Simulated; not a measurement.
# HfIr3: response properties, part 4 of 4

This session takes HfIr3 and sets out to relax the cell, tighten the relaxation for response calculations, get the zone-centre modes, read the electric field gradients at the nuclei and get the elastic tensor.

DFT LDA, scalar-relativistic, plane waves, PAW. The steps go on from the part before.

### 7 Strained cells: the elastic tensor

File input.yaml:

```yaml
crystal:
  lattice:
    - [3.9008735507, 0.0, 0.0]
    - [0.0, 3.9008735507, 0.0]
    - [0.0, 0.0, 3.9008735507]
  atoms:
    - { symbol: Hf, position: [0.0, 0.0, 0.0] }
    - { symbol: Ir, position: [0.0, 0.5, 0.5] }
    - { symbol: Ir, position: [0.5, 0.0, 0.5] }
    - { symbol: Ir, position: [0.5, 0.5, 0.0] }
basis:
  ecutwfc: 420
kpoints:
  mp_grid: { grid: [12, 12, 12] }
hamiltonian:
  xc: lda
scf:
  occupations: { method: fermi_dirac, width: 0.15 }
output:
  forces: true
  stress: true
  eigenvalues: true
elastic:
  mode: relaxed_ion
  amplitude: 0.005
  stencil: two_point
```

Started as:

```bash
dft run input.yaml --threads 1 --pin off --max-ram 3072MiB --backend cpu --events-out ev --progress --plain --runs-dir out
```

The log of the run:

```text
Warning: RAYON_NUM_THREADS=1 ignored (pool sized by the plan → 1); use --threads N
band count auto-derived: 49 (N_el = 77.0; filled up to band 39; 47 by the electrons, moments and atoms)
Engine: dft, aarch64-unknown-linux-gnu
Pseudopotentials: kind: paw
Pseudopotential: Hf, paw, valence charge 26, recommended cutoff 420 eV (normal), Hf.paw
Pseudopotential: Ir, paw, valence charge 17, recommended cutoff 420 eV (normal), Ir.paw
Functional definition: SPW92
  exchange = slater_x
  correlation = pw_c
Crystal: 4 atoms, lattice volume = 59.359 Å³
Basis set: ecut = 420 eV, 1189 PW (Γ)
Bands: 49, of which v1, the nominal top of the filled ones, is band 39 counted from 1 (38 counted from 0)
Symmetry: 48 space group operations
Space group: Pm-3m (ITA 221), of the structure as read, at distance tolerance 3.9e-5 Å
k-points: 84 of 1728
Non-local potential: Hf, projectors of the file, l = 0: 3, l = 1: 2, l = 2: 2, l = 3: 3
Non-local potential: Ir, projectors of the file, l = 0: 3, l = 1: 2, l = 2: 2, l = 3: 1
PAW form: soft (Blöchl's): semilocal exchange-correlation on the pseudo side does not see the compensation charge
PAW frozen core: Hf, regenerated for the run's functional, and the local potential with it (the file was generated under x = pbe(κ = 0.804, μ = 0.2195149727645171), c = pbe(β = 0.06672455060314922))
PAW frozen core: Ir, regenerated for the run's functional, and the local potential with it (the file was generated under x = pbe(κ = 0.804, μ = 0.2195149727645171), c = pbe(β = 0.06672455060314922))
PAW one-centre angular grid: Hf, 590 points (default); XC on 64 Gauss nodes
PAW one-centre angular grid: Ir, 590 points (default); XC on 64 Gauss nodes
Initial density: superposition of atomic densities (neutral atoms: chi_scale 0, normalization atom), corrected by the library's trained network
Initial wavefunctions: pseudopotential atomic-orbital guess
Functional: x = slater, c = lda
SCF iter   1: F=—  HF=-50470.323667 eV  |F-HF|=—  |Δ(HF+E_count)|=         —  Δρ=6.21e-3  dr2=1.28e-2  ethr=1.77e-3  ⟨swp⟩=5.8  Hψ=13586  notcnv=0  defer=14
preconditioner: auto → Kerker (q_TF=auto, 2.849 Å⁻¹)  [metal: Δε(μ)=0.006 eV  Ē_g=13.886 eV  σ=0.150 eV  W_gap=0.01  n_scr=26 (ndim 8)  ℏωp=34.4 eV  f_vac=0.000  D(μ)=2.71/eV (n_scr^D=26)]
SCF iter   2: F=—  HF=-50470.323323 eV  |F-HF|=—  |Δ(HF+E_count)|=   3.44e-4  Δρ=3.61e-3  dr2=5.58e-3  ethr=1.66e-5  ⟨swp⟩=2.0  Hψ=5938  notcnv=0  defer=14
SCF iter   3: F=—  HF=-50470.322595 eV  |F-HF|=—  |Δ(HF+E_count)|=   7.29e-4  Δρ=8.81e-4  dr2=9.48e-4  ethr=7.25e-6  ⟨swp⟩=2.0  Hψ=4669  notcnv=0  defer=16
SCF iter   4: F=—  HF=-50470.322114 eV  |F-HF|=—  |Δ(HF+E_count)|=   4.81e-4  Δρ=5.35e-4  dr2=1.73e-4  ethr=1.23e-6  ⟨swp⟩=2.0  Hψ=6338  notcnv=0  defer=17
SCF iter   5: F=—  HF=-50470.322067 eV  |F-HF|=—  |Δ(HF+E_count)|=   4.65e-5  Δρ=7.84e-5  dr2=4.85e-6  ethr=2.24e-7  ⟨swp⟩=2.1  Hψ=5835  notcnv=0  defer=18
SCF iter   6: F=—  HF=-50470.322061 eV  |F-HF|=—  |Δ(HF+E_count)|=   5.75e-6  Δρ=2.26e-5  dr2=1.50e-7  ethr=6.30e-9  ⟨swp⟩=2.0  Hψ=6862  notcnv=0  defer=18
SCF iter   7: F=—  HF=-50470.322061 eV  |F-HF|=—  |Δ(HF+E_count)|=   8.73e-8  Δρ=2.88e-6  dr2=6.49e-9  ethr=1.95e-10  ⟨swp⟩=2.2  Hψ=5731  notcnv=0  defer=18
SCF iter   8: F=—  HF=-50470.322061 eV  |F-HF|=—  |Δ(HF+E_count)|=   1.40e-9  Δρ=1.43e-6  dr2=1.79e-9  ethr=8.43e-12  ⟨swp⟩=2.0  Hψ=6263  notcnv=0  defer=18
SCF iter   9: F=—  HF=-50470.322061 eV  |F-HF|=—  |Δ(HF+E_count)|=  8.88e-10  Δρ=3.17e-7  dr2=5.67e-11  ethr=2.33e-12  ⟨swp⟩=2.0  Hψ=6662  notcnv=0  defer=18
SCF iter  10: F=—  HF=-50470.322061 eV  |F-HF|=—  |Δ(HF+E_count)|=  7.28e-12  Δρ=9.22e-8  dr2=5.20e-12  ethr=7.37e-14 (applied; sched 1.00e-12)  ⟨swp⟩=2.0  Hψ=6920  notcnv=0  defer=20
SCF iter  11: F=—  HF=-50470.322061 eV  |F-HF|=—  |Δ(HF+E_count)|=  7.28e-12  Δρ=1.72e-8  dr2=1.49e-13  ethr=6.75e-15 (applied; sched 1.00e-12)  ⟨swp⟩=2.0  Hψ=5902  notcnv=0  defer=78
SCF iter  12: F=-50470.322061 eV  HF=-50470.322061 eV  |F-HF|=2.18e-11  |Δ(HF+E_count)|=    0.00e0  Δρ=2.20e-9  dr2=1.99e-15  ethr=1.00e-12  ⟨swp⟩=7.4  Hψ=14237  notcnv=0
SCF 1 converged in 12 iterations: F = -50470.322061 eV  dr2 = 1.99e-15
Crystal: 4 atoms, lattice volume = 59.062 Å³
Symmetry: 16 space group operations
k-points: 196 of 1728
Initial density: handed on by an earlier stage of this run
Initial wavefunctions: those handed on with the density
iter 1 solved again at ethr=2.35e-6 eV; its pass at ethr=3.10e-3 eV (dr2=1.81e-3 eV) is discarded
SCF iter   1: F=—  HF=-50470.320148 eV  |F-HF|=—  |Δ(HF+E_count)|=         —  Δρ=1.14e-3  dr2=1.59e-3  ethr=2.35e-6  ⟨swp⟩=2.4  Hψ=37804  notcnv=0  defer=54
preconditioner: auto → Kerker (q_TF=auto, 2.852 Å⁻¹)  [metal: Δε(μ)=0.016 eV  Ē_g=13.906 eV  σ=0.150 eV  W_gap=0.03  n_scr=26 (ndim 8)  ℏωp=34.5 eV  f_vac=0.000  D(μ)=2.69/eV (n_scr^D=26)]
SCF iter   2: F=—  HF=-50470.319970 eV  |F-HF|=—  |Δ(HF+E_count)|=   1.78e-4  Δρ=6.50e-4  dr2=5.95e-4  ethr=2.06e-6  ⟨swp⟩=1.0  Hψ=9420  notcnv=0  defer=56
SCF iter   3: F=—  HF=-50470.319857 eV  |F-HF|=—  |Δ(HF+E_count)|=   1.13e-4  Δρ=1.63e-4  dr2=3.56e-5  ethr=7.73e-7  ⟨swp⟩=2.0  Hψ=10811  notcnv=0  defer=56
SCF iter   4: F=—  HF=-50470.319837 eV  |F-HF|=—  |Δ(HF+E_count)|=   2.02e-5  Δρ=9.46e-5  dr2=8.21e-6  ethr=4.62e-8  ⟨swp⟩=2.0  Hψ=13859  notcnv=0  defer=56
SCF iter   5: F=—  HF=-50470.319834 eV  |F-HF|=—  |Δ(HF+E_count)|=   2.58e-6  Δρ=3.07e-5  dr2=3.22e-7  ethr=1.07e-8  ⟨swp⟩=2.0  Hψ=16220  notcnv=0  defer=56
SCF iter   6: F=—  HF=-50470.319837 eV  |F-HF|=—  |Δ(HF+E_count)|=   3.07e-6  Δρ=5.96e-6  dr2=3.39e-8  ethr=4.19e-10  ⟨swp⟩=2.0  Hψ=14000  notcnv=0  defer=56
SCF iter   7: F=—  HF=-50470.319837 eV  |F-HF|=—  |Δ(HF+E_count)|=   1.21e-9  Δρ=1.58e-6  dr2=2.06e-9  ethr=4.40e-11  ⟨swp⟩=2.1  Hψ=15136  notcnv=0  defer=56
SCF iter   8: F=—  HF=-50470.319837 eV  |F-HF|=—  |Δ(HF+E_count)|=  6.26e-10  Δρ=3.95e-7  dr2=1.01e-10  ethr=2.68e-12  ⟨swp⟩=2.0  Hψ=15890  notcnv=0  defer=56
SCF iter   9: F=—  HF=-50470.319837 eV  |F-HF|=—  |Δ(HF+E_count)|=  4.37e-11  Δρ=9.57e-8  dr2=5.77e-12  ethr=1.31e-13 (applied; sched 1.00e-12)  ⟨swp⟩=2.0  Hψ=13881  notcnv=0  defer=180
SCF iter  10: F=—  HF=-50470.319837 eV  |F-HF|=—  |Δ(HF+E_count)|=    0.00e0  Δρ=1.86e-8  dr2=2.03e-13  ethr=7.49e-15 (applied; sched 1.00e-12)  ⟨swp⟩=2.0  Hψ=16190  notcnv=0  defer=182
SCF iter  11: F=-50470.319837 eV  HF=-50470.319837 eV  |F-HF|=1.46e-11  |Δ(HF+E_count)|=  1.46e-11  Δρ=3.53e-9  dr2=9.35e-15  ethr=1.00e-12  ⟨swp⟩=4.0  Hψ=30227  notcnv=0
SCF 2 converged in 11 iterations: F = -50470.319837 eV  dr2 = 9.35e-15
Crystal: 4 atoms, lattice volume = 59.656 Å³
iter 1 solved again at ethr=3.78e-10 eV; its pass at ethr=3.10e-3 eV (dr2=2.91e-7 eV) is discarded
SCF iter   1: F=—  HF=-50470.319866 eV  |F-HF|=—  |Δ(HF+E_count)|=         —  Δρ=1.29e-4  dr2=2.95e-7  ethr=3.78e-10  ⟨swp⟩=2.4  Hψ=37851  notcnv=0  defer=39
preconditioner: auto → Kerker (q_TF=auto, 2.847 Å⁻¹)  [metal: Δε(μ)=0.013 eV  Ē_g=13.831 eV  σ=0.150 eV  W_gap=0.02  n_scr=26 (ndim 8)  ℏωp=34.3 eV  f_vac=0.000  D(μ)=2.74/eV (n_scr^D=26)]
SCF iter   2: F=—  HF=-50470.319869 eV  |F-HF|=—  |Δ(HF+E_count)|=   2.59e-6  Δρ=6.58e-5  dr2=8.17e-8  ethr=3.78e-10  ⟨swp⟩=1.0  Hψ=9425  notcnv=0  defer=39
SCF iter   3: F=—  HF=-50470.319870 eV  |F-HF|=—  |Δ(HF+E_count)|=   9.03e-7  Δρ=1.46e-6  dr2=2.56e-9  ethr=1.06e-10  ⟨swp⟩=1.0  Hψ=9427  notcnv=0  defer=39
SCF iter   4: F=—  HF=-50470.319870 eV  |F-HF|=—  |Δ(HF+E_count)|=  6.84e-10  Δρ=9.04e-7  dr2=7.37e-10  ethr=3.33e-12  ⟨swp⟩=2.0  Hψ=14581  notcnv=0  defer=39
SCF iter   5: F=—  HF=-50470.319870 eV  |F-HF|=—  |Δ(HF+E_count)|=  4.44e-10  Δρ=5.00e-7  dr2=7.78e-11  ethr=9.58e-13 (applied; sched 1.00e-12)  ⟨swp⟩=2.0  Hψ=13429  notcnv=0  defer=45
SCF iter   6: F=—  HF=-50470.319870 eV  |F-HF|=—  |Δ(HF+E_count)|=  3.64e-11  Δρ=7.74e-8  dr2=1.90e-12  ethr=1.01e-13 (applied; sched 1.00e-12)  ⟨swp⟩=2.0  Hψ=14158  notcnv=0  defer=177
SCF iter   7: F=—  HF=-50470.319870 eV  |F-HF|=—  |Δ(HF+E_count)|=  1.46e-11  Δρ=1.43e-8  dr2=1.34e-13  ethr=2.47e-15 (applied; sched 1.00e-12)  ⟨swp⟩=2.1  Hψ=14415  notcnv=0  defer=179
SCF iter   8: F=-50470.319870 eV  HF=-50470.319870 eV  |F-HF|=2.18e-11  |Δ(HF+E_count)|=  1.46e-11  Δρ=4.25e-9  dr2=1.06e-14  ethr=1.00e-12  ⟨swp⟩=4.0  Hψ=29374  notcnv=0
SCF 3 converged in 8 iterations: F = -50470.319870 eV  dr2 = 1.06e-14
Crystal: 4 atoms, lattice volume = 59.358 Å³
Symmetry: 8 space group operations
k-points: 301 of 1728
iter 1 solved again at ethr=7.07e-8 eV; its pass at ethr=3.10e-3 eV (dr2=5.44e-5 eV) is discarded
SCF iter   1: F=—  HF=-50470.321013 eV  |F-HF|=—  |Δ(HF+E_count)|=         —  Δρ=4.58e-4  dr2=8.25e-5  ethr=7.07e-8  ⟨swp⟩=3.0  Hψ=65057  notcnv=0  defer=59
preconditioner: auto → Kerker (q_TF=auto, 2.849 Å⁻¹)  [metal: Δε(μ)=0.005 eV  Ē_g=13.867 eV  σ=0.150 eV  W_gap=0.01  n_scr=26 (ndim 8)  ℏωp=34.4 eV  f_vac=0.000  D(μ)=2.72/eV (n_scr^D=26)]
SCF iter   2: F=—  HF=-50470.320993 eV  |F-HF|=—  |Δ(HF+E_count)|=   1.98e-5  Δρ=2.69e-4  dr2=3.30e-5  ethr=7.07e-8  ⟨swp⟩=1.0  Hψ=14461  notcnv=0  defer=59
SCF iter   3: F=—  HF=-50470.320973 eV  |F-HF|=—  |Δ(HF+E_count)|=   1.97e-5  Δρ=3.55e-5  dr2=4.64e-7  ethr=4.29e-8  ⟨swp⟩=2.0  Hψ=22760  notcnv=0  defer=59
SCF iter   4: F=—  HF=-50470.320975 eV  |F-HF|=—  |Δ(HF+E_count)|=   1.95e-6  Δρ=4.32e-6  dr2=4.24e-9  ethr=6.03e-10  ⟨swp⟩=2.0  Hψ=21893  notcnv=0  defer=59
SCF iter   5: F=—  HF=-50470.320975 eV  |F-HF|=—  |Δ(HF+E_count)|=   1.21e-9  Δρ=1.47e-6  dr2=8.41e-10  ethr=5.51e-12  ⟨swp⟩=2.0  Hψ=25155  notcnv=0  defer=59
SCF iter   6: F=—  HF=-50470.320975 eV  |F-HF|=—  |Δ(HF+E_count)|=   1.94e-9  Δρ=5.06e-7  dr2=1.01e-10  ethr=1.09e-12  ⟨swp⟩=2.6  Hψ=25571  notcnv=0  defer=59
SCF iter   7: F=—  HF=-50470.320975 eV  |F-HF|=—  |Δ(HF+E_count)|=  9.46e-11  Δρ=1.12e-7  dr2=6.60e-12  ethr=1.31e-13 (applied; sched 1.00e-12)  ⟨swp⟩=2.0  Hψ=23257  notcnv=0  defer=286
SCF iter   8: F=—  HF=-50470.320975 eV  |F-HF|=—  |Δ(HF+E_count)|=    0.00e0  Δρ=1.77e-8  dr2=2.15e-13  ethr=8.58e-15 (applied; sched 1.00e-12)  ⟨swp⟩=2.1  Hψ=21124  notcnv=0  defer=288
SCF iter   9: F=-50470.320975 eV  HF=-50470.320975 eV  |F-HF|=1.46e-11  |Δ(HF+E_count)|=  1.46e-11  Δρ=2.37e-9  dr2=2.64e-15  ethr=1.00e-12  ⟨swp⟩=4.0  Hψ=45984  notcnv=0
SCF 4 converged in 9 iterations: F = -50470.320975 eV  dr2 = 2.64e-15
iter 1 solved again at ethr=3.13e-10 eV; its pass at ethr=3.10e-3 eV (dr2=2.41e-7 eV) is discarded
SCF iter   1: F=—  HF=-50470.320975 eV  |F-HF|=—  |Δ(HF+E_count)|=         —  Δρ=4.94e-5  dr2=2.41e-7  ethr=3.13e-10  ⟨swp⟩=2.4  Hψ=57573  notcnv=0  defer=34
preconditioner: auto → Kerker (q_TF=auto, 2.849 Å⁻¹)  [metal: Δε(μ)=0.006 eV  Ē_g=13.867 eV  σ=0.150 eV  W_gap=0.01  n_scr=26 (ndim 8)  ℏωp=34.4 eV  f_vac=0.000  D(μ)=2.72/eV (n_scr^D=26)]
SCF iter   2: F=—  HF=-50470.320975 eV  |F-HF|=—  |Δ(HF+E_count)|=   3.41e-7  Δρ=2.52e-5  dr2=7.29e-8  ethr=3.13e-10  ⟨swp⟩=1.0  Hψ=14461  notcnv=0  defer=34
SCF iter   3: F=—  HF=-50470.320975 eV  |F-HF|=—  |Δ(HF+E_count)|=   1.17e-7  Δρ=1.26e-6  dr2=1.54e-9  ethr=9.47e-11  ⟨swp⟩=1.1  Hψ=14491  notcnv=0  defer=34
SCF iter   4: F=—  HF=-50470.320975 eV  |F-HF|=—  |Δ(HF+E_count)|=  4.37e-10  Δρ=3.84e-7  dr2=6.15e-11  ethr=2.00e-12  ⟨swp⟩=2.4  Hψ=22269  notcnv=0  defer=34
SCF iter   5: F=—  HF=-50470.320975 eV  |F-HF|=—  |Δ(HF+E_count)|=  4.37e-11  Δρ=1.26e-7  dr2=7.70e-12  ethr=7.99e-14 (applied; sched 1.00e-12)  ⟨swp⟩=2.0  Hψ=24943  notcnv=0  defer=283
SCF iter   6: F=—  HF=-50470.320975 eV  |F-HF|=—  |Δ(HF+E_count)|=  2.91e-11  Δρ=5.79e-8  dr2=1.25e-12  ethr=1.00e-14 (applied; sched 1.00e-12)  ⟨swp⟩=2.4  Hψ=25234  notcnv=0  defer=285
SCF iter   7: F=-50470.320975 eV  HF=-50470.320975 eV  |F-HF|=2.18e-11  |Δ(HF+E_count)|=  1.46e-11  Δρ=1.39e-8  dr2=9.88e-14  ethr=1.00e-12  ⟨swp⟩=2.9  Hψ=54096  notcnv=0
SCF 5 converged in 7 iterations: F = -50470.320975 eV  dr2 = 9.88e-14
SCF converged after 12 iterations
Free energy (F): -50470.322061 eV
Harris-Foulkes:  -50470.322061 eV  (|F-HF|=2.18e-11)
Internal energy: -50470.119386 eV  (E = F + TS)
E sigma→0 (E₀):  -50470.220724 eV
Entropy (-TS):   -0.202675 eV (-50.669 meV/atom)
Fermi energy:    25.093515 eV
--- Per-component energies (eV) ---
  E_band       = -61.170549
  E_kinetic    = 2302.807538
  E_local      = -7784.652006  (includes V_loc(G=0)·N_el)
  E_nonlocal   = -991.246553
  E_hartree    = 3444.195184
  E_xc         = -1101.226441
  E_vxc        = -1171.940482  (∫ρ·V_xc dr)
  E_paw        = -33547.690037  (= ΣΔE_a)
  E_vpaw       = 695.470439  (= ΣTr[D̂ρ^β])
  E_aug_tail   = 0.000147  (compensation charges beyond the density's cutoff)
  E_ewald      = -12795.999268
  E_core_change = 3.692049  (= ΣΔE_core)
  E_smearing   = -0.202675  (= −TS)
  E_closure    = 0.000000  (closes the sum)
  Σ components = -50470.322061   (vs F -50470.322061, Δ=0.00e0)
--- Forces (eV/Å), atoms counted from 1 ---
  atom   1  Hf     0.00000000    -0.00000000     0.00000000
  atom   2  Ir     0.00000000     0.00000000    -0.00000000
  atom   3  Ir     0.00000000    -0.00000000    -0.00000000
  atom   4  Ir    -0.00000000    -0.00000000     0.00000000
  max |Σ_I F_I| component: 5.98e-29 eV/Å
--- Stress (GPa, compression-positive) ---
       -0.002500       0.000000       0.000000
        0.000000      -0.002500       0.000000
        0.000000       0.000000      -0.002500
  P = ⅓ Tr σ = -0.0025 GPa (-0.025 kbar)
--- Band table (eV; the first three rows and the last of 84) ---
  k-point 0: bands = ["-66.9882", "-66.9352", "-66.9352", "-35.9989", "-24.0247", "-24.0247", "-24.0247", "-23.7218", "-23.7218", "-23.7218", "-23.5695", "-23.5695", "-23.5695", "-4.7623", "-4.7623", "-4.7623", "14.0303", "14.0303", "14.0303", "14.0361", "14.0361", "14.0361", "14.0414", "15.3397", "18.4781", "18.5052", "18.5052", "19.1076", "19.1076", "19.1076", "22.6952", "22.6952", "22.6952", "25.0663", "25.0663", "26.4341", "27.0248", "27.0248", "27.0248", "28.0707", "28.0707", "28.0707", "29.9451", "29.9451", "31.9449", "31.9449", "31.9449", "36.4916", "36.4916"]
  k-point 1: bands = ["-66.9874", "-66.9360", "-66.9352", "-35.9990", "-24.0202", "-24.0202", "-24.0171", "-23.7231", "-23.7231", "-23.7222", "-23.5776", "-23.5728", "-23.5728", "-4.7697", "-4.7638", "-4.7638", "14.0290", "14.0298", "14.0298", "14.0345", "14.0360", "14.0360", "14.0406", "15.4470", "18.5367", "18.5743", "18.5919", "19.1499", "19.1795", "19.1795", "22.6210", "22.7442", "22.7442", "24.9705", "25.0803", "26.3261", "26.4092", "26.4092", "27.0251", "27.5187", "28.4596", "28.4596", "29.8678", "30.0120", "31.9241", "31.9353", "31.9353", "35.5076", "36.7191"]
  k-point 2: bands = ["-66.9851", "-66.9383", "-66.9352", "-35.9992", "-24.0075", "-24.0075", "-23.9951", "-23.7272", "-23.7272", "-23.7234", "-23.6010", "-23.5816", "-23.5816", "-4.7899", "-4.7678", "-4.7678", "14.0255", "14.0286", "14.0286", "14.0301", "14.0357", "14.0357", "14.0385", "15.7623", "18.6732", "18.7972", "18.8452", "19.2742", "19.3936", "19.3936", "22.4106", "22.8824", "22.8824", "24.6947", "25.1124", "25.4279", "25.4279", "26.0087", "26.3638", "27.0261", "28.6312", "28.6312", "29.6522", "29.8707", "31.8716", "32.1983", "32.1983", "34.4989", "37.0942"]
  k-point 83: bands = ["-66.9527", "-66.9527", "-66.9527", "-35.9961", "-24.1865", "-23.9648", "-23.9648", "-23.9648", "-23.6086", "-23.6086", "-23.5644", "-23.5644", "-23.5644", "-4.7993", "-4.7993", "-4.7993", "14.0299", "14.0299", "14.0299", "14.0350", "14.0350", "14.0350", "14.0364", "18.2081", "18.2081", "18.2081", "18.7951", "21.8119", "21.8119", "21.8119", "22.6308", "22.6308", "22.6308", "23.3203", "23.3203", "24.9199", "25.9834", "25.9834", "25.9834", "26.4719", "26.4719", "26.4719", "29.0857", "29.0857", "29.0857", "30.8540", "30.8540", "35.4145", "35.4145"]
--- Elastic constants: 2 strain directions × 2 members + reference (group order 48) ---
  dense FFT box of the reference and of every strained cell: 27×27×27
  strains applied: 11, 23; error gains: componentwise 1.00 (the most a stress slope's error grows in a printed constant), spectral 1.73 (1 for all six strains in a standard setting)
  C = ∂σ_k/∂η_j (tension-positive GPa; Voigt order 11 22 33 23 13 12):
       476.107    242.959    242.959     -0.000     -0.000     -0.000
       242.959    476.107    242.959     -0.000     -0.000     -0.000
       242.959    242.959    476.107     -0.000     -0.000     -0.000
         0.000     -0.000      0.000    233.425     -0.000      0.000
         0.000      0.000     -0.000      0.000    233.425      0.000
        -0.000     -0.000     -0.000      0.000      0.000    233.425
  reference stress σ⁰ (GPa):      0.002      0.002      0.002     -0.000     -0.000     -0.000
  C* (energy form; C + prestress term) asymmetry max|C*_kj − C*_jk| = 1.990e-13 GPa — a small one proves nothing (zero by symmetry where the batch's group is 432, −43m or m−3m); a large one is finite-difference/SCF noise where every solve meets its electron count
  moduli (Voigt/Reuss/Hill, GPa): K = 320.67/320.67/320.67   G = 186.68/166.62/176.65   E = 447.74   ν = 0.267
  mechanically stable: yes (min eigenvalue of sym C = 233.15 GPa)
  strain η (Voigt 11):  stress-route row diagonal C_11 = 476.11 GPa, energy-path curvature d²(F+E_count+ΔE)/dδ²/Ω₀ = 476.08 GPa
         δ    σ_11 (GPa)             F (eV)   n_scf  n_hpsi   n_pw
    -5.000e-3      -2.4158      -50470.3198372      11  197348   1189   relax 0 steps, max|allowed force component| 1.90e-29 eV/Å
     5.000e-3       2.3453      -50470.3198695       8  146572   1189   relax 0 steps, max|allowed force component| 6.39e-29 eV/Å
  strain η (Voigt 23):  stress-route row diagonal C_44 = 233.42 GPa, energy-path curvature d²(F+E_count+ΔE)/dδ²/Ω₀ = 233.46 GPa
         δ    σ_23 (GPa)             F (eV)   n_scf  n_hpsi   n_pw
    -5.000e-3      -1.1671      -50470.3209750       9  271270   1189   relax 0 steps, max|allowed force component| 2.91e-28 eV/Å
     5.000e-3       1.1671      -50470.3209750       7  219073   1189   relax 0 steps, max|allowed force component| 3.47e-29 eV/Å
```

Run time: 2.5 min. Hardware: 1 thread of Arm Neoverse V2, shared host; peak memory 0.87 GiB.

Derived from the tensor and the density, 21.125 g/cm³, with v_l = √((B+4G/3)/ρ), v_t = √(G/ρ), v_m = [(2/v_t³+1/v_l³)/3]^(−1/3) and Θ = (ħ/k_B)·v_m·(6π²n/V)^(1/3):

| quantity | value |
| --- | --- |
| bulk modulus B | 320.7 GPa |
| shear modulus G | 176.7 GPa |
| B/G | 1.82 |
| universal anisotropy index | 0.60 |
| sound speeds v_l, v_t | 5131, 2892 m/s |
| Debye temperature Θ | 390 K |

Young's modulus by Cartesian direction:

| direction | E (GPa) |
| --- | --- |
| (1, 0, 0) | 312 |
| (0, 1, 0) | 312 |
| (0, 0, 1) | 312 |
| (1, 1, 0) | 469 |
| (1, 0, 1) | 469 |
| (0, 1, 1) | 469 |
| (1, 1, 1) | 564 |

### 8 What came out

The summary covers parts 1 to 4. Changes of volume or cell count from the first structure of part 1.

```
                                                               quantity                                                                      value
                                                           relaxed cell  a = 3.901 Å, b = 3.901 Å, c = 3.901 Å, α = 90.00°, β = 90.00°, γ = 90.00°
                                                   space group (0.01 Å)                                                            Pm-3m (No. 221)
                                                                 volume                                                              14.84 Å³/atom
formation energy (elements from runs with the same settings, not shown)                                                              -0.79 eV/atom
                                                     optical modes at Γ                                                            136 to 182 cm⁻¹
                                                  largest V_zz, in size                                                      1.28 ×10²¹ V/m² at Ir
                                            C11, C12, C44 (relaxed-ion)                                                          476, 243, 233 GPa
                                           B, G, E (Hill) (relaxed-ion)                                                          321, 177, 448 GPa
                                            Poisson ratio (relaxed-ion)                                                                       0.27
                                                      Debye temperature                                                                      390 K
```

**Reading.** The cell shrank by 1.9 % in volume on relaxing. LDA usually gives cells that are too small. No zone-centre mode is imaginary. That tests stability at Γ alone. Spin-orbit coupling is left out, which matters for gradients at heavy nuclei. It is stable against strain: the least eigenvalue of C is 233 GPa. B/G = 1.82 lies over 1.75, which by Pugh's rule of thumb suggests ductile behaviour; Young's modulus ranges from about 312 to 563 GPa with direction. Spin-orbit coupling is left out for Hf, Ir. For a metal these values are sensitive to the k mesh.
